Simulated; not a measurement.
# CuSn (Sorosite): the effect of functional

Crystal: CuSn (Sorosite).

```
Sn Cu
1.0
     4.19000    0.00000    0.00000
    -2.09500    3.62865    0.00000
     0.00000    0.00000    5.08600
Sn Cu
2 2
Direct
  0.66667 0.33333 0.75000
  0.33333 0.66667 0.25000
  0.00000 0.00000 0.50000
  0.00000 0.00000 0.00000
```

Alike in all runs:

```yaml
Program: an electronic-structure code
Task: projected density of states
Potentials_or_basis: built-in PAW
k_mesh: 4 × 4 × 3
Occupations: fermi-dirac, width 0.05 eV
Spin: no spin polarisation
```

```tsv
functional	cutoff	pressure (GPa)
LDA	420 eV (not typed: the program's choice for these potentials)	-7.1
PBEsol	420 eV (not typed: the program's choice for these potentials)	-4.4
r2SCAN	500 eV (not typed: the program's choice for these potentials)	?
HSE06	420 eV (not typed: the program's choice for these potentials)	-1.8
PBE0	420 eV (not typed: the program's choice for these potentials)	-2.1
r2SCAN0	500 eV (not typed: the program's choice for these potentials)	-3.9
```

What does the run with functional r2SCAN give?

Pressure -3.3 GPa.

Caveats: all runs use coarse meshes; the PAW data sets come from PBE, with cores solved anew for the run's functional, which leaves a small shift of forces and pressure; the density of states is complete only up to the lowest level of the last band computed; the thresholds are loose for stress (some runs).

Cost: 6 timed runs behind this (inputs of 4 atoms) needed 2.5 to 37 s of wall time each (median 14 s), on 2 threads of Arm Neoverse V2. Launch command: `dft run input.yaml --threads 2 --pin off --max-ram 5632MiB --backend cpu --events-out ev --progress --plain --runs-dir out`. The hosts were shared, so the times are rough. The program was a development build.
